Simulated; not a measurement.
# Hf: stress in a strained cell, part 2 of 2

Aim: deform Hf (zz strain of -2 %) and compute stress, forces and field gradients with LAPW, PAW and all-electron datasets made for the crystal.

DFT PBE; a database cell (COD). «Crystal datasets» are all-electron PAW datasets made for this crystal. The steps go on from the part before.

## 5. All-electron PAW on datasets made for the crystal

The input, input.yaml:

```yaml
crystal:
  lattice:
    - [-1.805, 1.805, 1.7689]
    - [1.805, -1.805, 1.7689]
    - [1.805, 1.805, -1.7689]
  atoms:
    - { symbol: Hf, position: [0.0, 0.0, 0.0] }
kpoints:
  mp_grid: { grid: [14, 14, 14] }
scf:
  occupations: { method: fermi_dirac, width: 0.05 }
hamiltonian:
  xc: pbe
  pseudopotentials: { kind: all_electron, datasets: crystal }
output:
  forces: true
  stress: true
  eigenvalues: true
  efg: { contact_densities: true }
```

Run with:

```console
$ dft run input.yaml --threads 1 --pin off --max-ram 3072MiB --backend cpu --events-out ev --progress --plain --runs-dir out
```

What it wrote:

```text
hamiltonian.pseudopotentials.datasets: crystal makes datasets for this crystal and solves the spheres of its atoms anew in each pass: cutoff 400.0 eV, the density's 1600.0 eV; for an error of 0.50 meV an atom under PBE, 0.5 meV for the cell; an energy difference from a run of another recipe may be off by several times the error for the cell, under r2SCAN by more, where some 0.1 meV an atom stays at smaller errors; Hf in spheres of 1.376 Å, 26 of its electrons in bands
band count auto-derived: 18 (N_el = 26.0; filled up to band 13; 17 by the electrons, moments and atoms)
Hf: output.efg is read without spin–orbit coupling, which moves field gradients at and beside such atoms by some per cent and up to a factor of two; PAW files take it under magnetization.noncollinear and magnetization.spin_orbit
Engine: dft
Pseudopotentials: kind: all_electron
Pseudopotential: Hf, paw, valence charge 26, recommended cutoff 400 eV (normal), Koelling and Harmon's equation, gaussian nucleus
Functional definition: PBE
  parameter kappa = 0.804
  parameter beta = 0.06672455060314922
  exchange = pbe_x(kappa = kappa, mu = beta*pi^2/3)
  correlation = pbe_c(beta = beta)
Crystal: 1 atoms, lattice volume = 23.052 Å³
Basis set: ecut = 400 eV, 413 PW (Γ), exchange–correlation on 48×48×48 points (8 copies of the dense FFT grid, shifted against one another)
Bands: 18, of which v1, the nominal top of the filled ones, is band 13 counted from 1 (12 counted from 0)
Symmetry: 16 space group operations
Space group: I4/mmm (ITA 139), of the structure as read, at distance tolerance 2.8e-5 Å
k-points: 244 of 2744
Non-local potential: Hf, projectors of the file, l = 0: 2, l = 1: 2, l = 2: 1, l = 3: 2
PAW form: soft (Blöchl's): semilocal exchange-correlation on the pseudo side does not see the compensation charge
PAW one-centre angular grid: Hf, 590 points (default); XC on its mesh's 1825 points in the sphere
Initial density: superposition of atomic densities (neutral atoms: chi_scale 0, normalization atom)
Initial wavefunctions: pseudopotential atomic-orbital guess
Functional: x = pbe(κ = 0.804, μ = 0.2195149727645171), c = pbe(β = 0.06672455060314922)
iter 1 solved again at ethr=1.25e-3 eV; its pass at ethr=1.00e-1 eV (dr2=3.26e-1 eV) is discarded
SCF iter   1: F=—  HF=-410250.170889 eV  |F-HF|=—  |Δ(HF+E_count)|=         —  Δρ=3.11e-2  dr2=3.10e-1  ethr=1.25e-3  ⟨swp⟩=2.4  Hψ=21823  notcnv=0
preconditioner: auto → Kerker (q_TF=auto, 2.784 Å⁻¹)  [metal: Δε(μ)=0.004 eV  Ē_g=19.440 eV  σ=0.050 eV  W_gap=0.02  n_scr=12 (ndim 8)  ℏωp=37.9 eV  f_vac=0.000  D(μ)=2.00/eV (n_scr^D=18)]
SCF iter   2: F=—  HF=-410250.110179 eV  |F-HF|=—  |Δ(HF+E_count)|=   6.07e-2  Δρ=2.13e-2  dr2=1.47e-1  ethr=1.19e-3  ⟨swp⟩=2.0  Hψ=8781  notcnv=0
iter 3 solved again at ethr=1.18e-5 eV; its pass at ethr=5.67e-4 eV (dr2=3.08e-3 eV) is discarded
SCF iter   3: F=—  HF=-410250.062197 eV  |F-HF|=—  |Δ(HF+E_count)|=   4.80e-2  Δρ=3.97e-3  dr2=3.08e-3  ethr=1.18e-5  ⟨swp⟩=2.0  Hψ=19742  notcnv=0
SCF iter   4: F=—  HF=-410250.067337 eV  |F-HF|=—  |Δ(HF+E_count)|=   5.14e-3  Δρ=2.80e-3  dr2=9.85e-4  ethr=1.18e-5  ⟨swp⟩=3.0  Hψ=10844  notcnv=0  defer=1
SCF iter   5: F=—  HF=-410250.067424 eV  |F-HF|=—  |Δ(HF+E_count)|=   8.73e-5  Δρ=1.11e-3  dr2=1.59e-4  ethr=3.79e-6  ⟨swp⟩=3.0  Hψ=9914  notcnv=0  defer=1
SCF iter   6: F=—  HF=-410250.067442 eV  |F-HF|=—  |Δ(HF+E_count)|=   1.75e-5  Δρ=4.16e-4  dr2=2.75e-5  ethr=6.12e-7  ⟨swp⟩=2.0  Hψ=9878  notcnv=0  defer=1
SCF iter   7: F=—  HF=-410250.067433 eV  |F-HF|=—  |Δ(HF+E_count)|=   9.05e-6  Δρ=9.18e-5  dr2=1.80e-6  ethr=1.06e-7  ⟨swp⟩=2.1  Hψ=7693  notcnv=0
SCF iter   8: F=—  HF=-410250.067377 eV  |F-HF|=—  |Δ(HF+E_count)|=   5.61e-5  Δρ=2.31e-5  dr2=8.86e-8  ethr=6.91e-9  ⟨swp⟩=3.0  Hψ=8199  notcnv=0
SCF iter   9: F=-410250.067377 eV  HF=-410250.067377 eV  |F-HF|=5.82e-11  |Δ(HF+E_count)|=   9.76e-8  Δρ=3.71e-6  dr2=2.28e-9  ethr=3.41e-10  ⟨swp⟩=3.0  Hψ=10144  notcnv=0
SCF 1 converged in 9 iterations: F = -410250.067377 eV  dr2 = 2.28e-9
  Residual-converged pass: ⟨swp⟩=2.8  Hψ=6124  notcnv=0  max |occ|·‖R‖ = 3.7e-6 eV (tolerance 3.7e-6 eV)  dr2=2.30e-9  dr2_onsite=6.90e-10  max |Δocc| = 8.6e-9
SCF converged after 9 iterations
Free energy (F): -410250.067377 eV
Harris-Foulkes:  -410250.067377 eV  (|F-HF|=5.82e-11)
Internal energy: -410250.050287 eV  (E = F + TS)
E sigma→0 (E₀):  -410250.058832 eV
Entropy (-TS):   -0.017090 eV (-17.090 meV/atom)
Past the cutoff: the bands carry plane waves up to 1.75 times it, of which those up to 1.5 times it add -0.000575 eV an atom, each by itself; the spheres take 0.000404 eV an atom off the energy for waves past 1.75 times it
By the cutoff:   a pressure is off by up to 0.007 GPa (1.2 times the spheres' own share and the shells' term, over an atom's volume, and 0.004 GPa: a bound that held against runs at twice the plane waves)
Past the cutoffs: a stress includes 0.0007 GPa for waves and charges beyond them, in addition to the slope of what the spheres take
In the spheres:  the bands' charges fall short by 6.7e-8 e at most (sound up to 1e-3)
Fermi energy:    19.218750 eV
--- Per-component energies (eV) ---
  The terms above E_closure are by the made datasets' own strengths, without shells solved beside the bands.
--- Forces (eV/Å), atoms counted from 1 ---
  atom   1  Hf    -0.00000000     0.00000000    -0.00000000
  max |Σ_I F_I| component: 7.40e-32 eV/Å
--- Stress (GPa, compression-positive) ---
       -2.737669       0.000000       0.000000
        0.000000      -2.737669       0.000000
        0.000000       0.000000      -3.998220
  P = ⅓ Tr σ = -3.1579 GPa (-31.579 kbar)
--- PAW observables at the nuclei: V_zz in 10²¹ V/m², potentials from the cell's mean, atoms counted from 1 ---
  atom   1  Hf V_zz =    -0.000439   η = 0.0000   by run symmetry: allowed
            electrostatic potential = -14182.759282 V   contact ρ = 7525263.954100 e/Å³
--- Band table (eV; the first three rows and the last of 244) ---
  k-point 0: bands = ["-42.4051", "-10.6993", "-10.6993", "-10.6990", "7.6268", "7.6268", "7.6276", "7.6922", "7.6922", "7.6953", "7.7205", "12.2942", "20.5812", "20.7999", "20.7999", "23.2648"]
  k-point 1: bands = ["-42.4022", "-10.7384", "-10.7109", "-10.6991", "7.6277", "7.6293", "7.6299", "7.6899", "7.6915", "7.6944", "7.7174", "12.4735", "20.5411", "20.6799", "20.9787", "23.0699"]
  k-point 2: bands = ["-42.3941", "-10.8466", "-10.7440", "-10.6984", "7.6302", "7.6364", "7.6366", "7.6838", "7.6900", "7.6902", "7.7108", "12.9878", "20.3488", "20.3652", "21.5063", "22.7532"]
  k-point 243: bands = ["-42.3010", "-11.2310", "-11.2310", "-11.2012", "7.6109", "7.6554", "7.6562", "7.6562", "7.6995", "7.7014", "7.7014", "16.7503", "16.8019", "25.7553", "25.7553", "25.8226"]
```

Run time: 16 s. Hardware: 1 thread of Arm Neoverse V2, shared host; peak memory 0.61 GiB.

In short: pressure -3.16 GPa; no gap.

## 6. Side by side

Stress (GPa, compression positive):

| method | xx | yy | zz | yz | xz | xy |
| --- | --- | --- | --- | --- | --- | --- |
| LAPW | -2.74 | -2.74 | -4.00 | 0.00 | 0.00 | 0.00 |
| PAW | -2.75 | -2.75 | -4.02 | 0.00 | 0.00 | 0.00 |
| crystal datasets | -2.74 | -2.74 | -4.00 | 0.00 | 0.00 | 0.00 |

| method | pressure (GPa) | Vzz Hf (10²¹ V/m²) | SCF cycles, all passes |
| --- | --- | --- | --- |
| LAPW | -3.16 | – | 8 |
| PAW | -3.17 | 0.01 | 6 |
| crystal datasets | -3.16 | 0.00 | 9 |

## 7. Summary of results

What follows sums up all 2 parts.

```
                                 quantity                                              value
                                 pressure  LAPW -3.16, PAW -3.17, crystal datasets -3.16 GPa
largest shear or deviatoric stress (LAPW)                                           0.84 GPa
```

**Reading.** The largest part of the stress beyond the pressure is 0.84 GPa in size, in the zz component. No run of the undeformed cell stands beside it, so the pressure holds what the given cell had before the change. PAW: stress within 0.02 GPa of LAPW. Crystal datasets: stress within 0.01 GPa of LAPW. Spin-orbit coupling is left out, though the cell holds Hf; in elements this heavy it can shift bands and gaps by tenths of an eV.
